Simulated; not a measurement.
Molecular dynamics of Na3Ti4S8, charge -1

input.yaml

```yaml
crystal:
  lattice:
    - [-3.548025, -2.048453, 6.858142]
    - [3.548025, -2.048453, 6.858142]
    - [0.0, 4.096906, 6.858142]
  atoms:
    - { symbol: Na, position: [0.8335764, 0.8335764, 0.8335764] }
    - { symbol: Ti, position: [0.0022461, 0.0022461, 0.0022461] }
    - { symbol: S, position: [0.405629, 0.405629, 0.405629] }
    - { symbol: S, position: [0.5985465, 0.5985465, 0.5985465] }
    - { symbol: Ti, position: [0.5022461, 0.5022461, 0.0022461] }
    - { symbol: S, position: [0.905629, 0.905629, 0.405629] }
    - { symbol: S, position: [0.0985465, 0.0985465, 0.5985465] }
    - { symbol: Na, position: [0.3335764, 0.8335764, 0.3335764] }
    - { symbol: Ti, position: [0.5022461, 0.0022461, 0.5022461] }
    - { symbol: S, position: [0.905629, 0.405629, 0.905629] }
    - { symbol: S, position: [0.0985465, 0.5985465, 0.0985465] }
    - { symbol: Na, position: [0.8335764, 0.3335764, 0.3335764] }
    - { symbol: Ti, position: [0.0022461, 0.5022461, 0.5022461] }
    - { symbol: S, position: [0.405629, 0.905629, 0.905629] }
    - { symbol: S, position: [0.5985465, 0.0985465, 0.0985465] }
total_charge: -1
basis:
  ecutwfc: 420.0
kpoints:
  mp_grid: { grid: [2, 2, 2] }
hamiltonian:
  xc: pbe
scf:
  occupations: { method: fermi_dirac, width: 0.05 }
  lower_state_search: "off"
md:
  timestep: 2
  n_steps: 100
  ensemble: nve
  temperature: 3000.0
  initial_velocities: maxwell_boltzmann
  seed: 224161
```

Run as:

```bash
$ dft run input.yaml --threads 1 --pin off --max-ram 3072MiB --backend cpu --events-out ev --progress --plain --runs-dir out
```

It starts from an unrelaxed structure (largest force component 0.26 eV/Å).

Output, in part (one step line in 4):

```
md step     0: t =     0.00 fs  T =  3000.0 K  F+E_penalty+E_count = -21687.54996210 eV  E_kin = 5.428920 eV  conserved = -21682.12104214 eV  (10 SCF iters)
md step     4: t =     8.00 fs  T =  2674.6 K  F+E_penalty+E_count = -21686.95929377 eV  E_kin = 4.839986 eV  conserved = -21682.11930816 eV  (8 SCF iters)
md step     8: t =    16.00 fs  T =  1905.6 K  F+E_penalty+E_count = -21685.56388420 eV  E_kin = 3.448540 eV  conserved = -21682.11534453 eV  (4 SCF iters)
md step    12: t =    24.00 fs  T =  1211.4 K  F+E_penalty+E_count = -21684.30436835 eV  E_kin = 2.192155 eV  conserved = -21682.11221302 eV  (5 SCF iters)
md step    16: t =    32.00 fs  T =   972.9 K  F+E_penalty+E_count = -21683.87458633 eV  E_kin = 1.760611 eV  conserved = -21682.11397558 eV  (3 SCF iters)
md step    20: t =    40.00 fs  T =  1001.0 K  F+E_penalty+E_count = -21683.92810981 eV  E_kin = 1.811521 eV  conserved = -21682.11658841 eV  (9 SCF iters)
md step    24: t =    48.00 fs  T =   960.2 K  F+E_penalty+E_count = -21683.85432964 eV  E_kin = 1.737673 eV  conserved = -21682.11665673 eV  (5 SCF iters)
md step    28: t =    56.00 fs  T =   808.4 K  F+E_penalty+E_count = -21683.57832388 eV  E_kin = 1.462937 eV  conserved = -21682.11538678 eV  (3 SCF iters)
md step    32: t =    64.00 fs  T =   704.6 K  F+E_penalty+E_count = -21683.38943180 eV  E_kin = 1.275151 eV  conserved = -21682.11428108 eV  (4 SCF iters)
md step    36: t =    72.00 fs  T =   785.6 K  F+E_penalty+E_count = -21683.53650327 eV  E_kin = 1.421636 eV  conserved = -21682.11486761 eV  (4 SCF iters)
md step    40: t =    80.00 fs  T =   983.2 K  F+E_penalty+E_count = -21683.89540582 eV  E_kin = 1.779322 eV  conserved = -21682.11608340 eV  (10 SCF iters)
md step    44: t =    88.00 fs  T =  1145.2 K  F+E_penalty+E_count = -21684.18852200 eV  E_kin = 2.072452 eV  conserved = -21682.11607046 eV  (4 SCF iters)
md step    48: t =    96.00 fs  T =  1253.4 K  F+E_penalty+E_count = -21684.38360657 eV  E_kin = 2.268236 eV  conserved = -21682.11537038 eV  (3 SCF iters)
md step    52: t =   104.00 fs  T =  1385.0 K  F+E_penalty+E_count = -21684.62132363 eV  E_kin = 2.506345 eV  conserved = -21682.11497856 eV  (4 SCF iters)
md step    56: t =   112.00 fs  T =  1587.8 K  F+E_penalty+E_count = -21684.98855910 eV  E_kin = 2.873427 eV  conserved = -21682.11513201 eV  (4 SCF iters)
md step    60: t =   120.00 fs  T =  1836.7 K  F+E_penalty+E_count = -21685.43950424 eV  E_kin = 3.323726 eV  conserved = -21682.11577855 eV  (9 SCF iters)
md step    64: t =   128.00 fs  T =  2036.3 K  F+E_penalty+E_count = -21685.80185043 eV  E_kin = 3.684934 eV  conserved = -21682.11691622 eV  (4 SCF iters)
md step    68: t =   136.00 fs  T =  2049.1 K  F+E_penalty+E_count = -21685.82562396 eV  E_kin = 3.708198 eV  conserved = -21682.11742642 eV  (5 SCF iters)
md step    72: t =   144.00 fs  T =  1830.1 K  F+E_penalty+E_count = -21685.42827597 eV  E_kin = 3.311912 eV  conserved = -21682.11636355 eV  (4 SCF iters)
md step    76: t =   152.00 fs  T =  1534.3 K  F+E_penalty+E_count = -21684.89129849 eV  E_kin = 2.776522 eV  conserved = -21682.11477683 eV  (4 SCF iters)
md step    80: t =   160.00 fs  T =  1366.3 K  F+E_penalty+E_count = -21684.58772728 eV  E_kin = 2.472598 eV  conserved = -21682.11512929 eV  (8 SCF iters)
md step    84: t =   168.00 fs  T =  1324.4 K  F+E_penalty+E_count = -21684.51229964 eV  E_kin = 2.396611 eV  conserved = -21682.11568883 eV  (4 SCF iters)
md step    88: t =   176.00 fs  T =  1357.4 K  F+E_penalty+E_count = -21684.57200726 eV  E_kin = 2.456470 eV  conserved = -21682.11553706 eV  (4 SCF iters)
md step    92: t =   184.00 fs  T =  1444.6 K  F+E_penalty+E_count = -21684.73118647 eV  E_kin = 2.614251 eV  conserved = -21682.11693497 eV  (4 SCF iters)
md step    96: t =   192.00 fs  T =  1429.2 K  F+E_penalty+E_count = -21684.70324596 eV  E_kin = 2.586390 eV  conserved = -21682.11685579 eV  (4 SCF iters)
md step   100: t =   200.00 fs  T =  1312.0 K  F+E_penalty+E_count = -21684.48937791 eV  E_kin = 2.374234 eV  conserved = -21682.11514404 eV  (10 SCF iters)
```

The run went to its last step. The conserved energy stayed within 0.59 meV per atom of its start (net change 0.39 meV per atom), so the integration is sound. Over the second half the temperature averaged 0.53 of the 3000 K drawn at the start: a run that starts near a minimum puts about half its kinetic energy into the potential. A run of 0.2 ps of so small a system gives no equilibrium averages. Limits of this set-up: coarse k mesh, charged cell in a uniform background, uncorrected.

Mean squared displacements from the first frame to the last, about the centre of mass: Na 0.65 Å², Ti 0.13 Å², S 0.10 Å².

Last frame:

```xyz
15
Lattice="-3.5480 -2.0485 6.8581 3.5480 -2.0485 6.8581 0.0000 4.0969 6.8581" Properties=species:S:1:pos:R:3
Na -0.130 -0.060 17.185
Ti -0.162 0.143 -0.239
S -0.038 -0.387 8.247
S -0.248 -0.004 12.206
Ti 0.436 -2.237 6.762
S 0.017 -2.001 15.275
S 0.300 2.171 5.529
Na 1.104 -1.188 10.342
Ti -1.546 1.242 7.071
S -1.566 1.275 15.041
S 1.821 -1.070 5.306
Na -2.804 -1.632 10.204
Ti 1.820 1.085 7.048
S 2.014 1.063 15.486
S -1.806 -0.799 5.731
```

Time of the run: 10 min on 1 thread of Intel(R) Xeon(R) Platinum 8488C (Sapphire Rapids), on a shared host, peak memory 0.85 GiB.
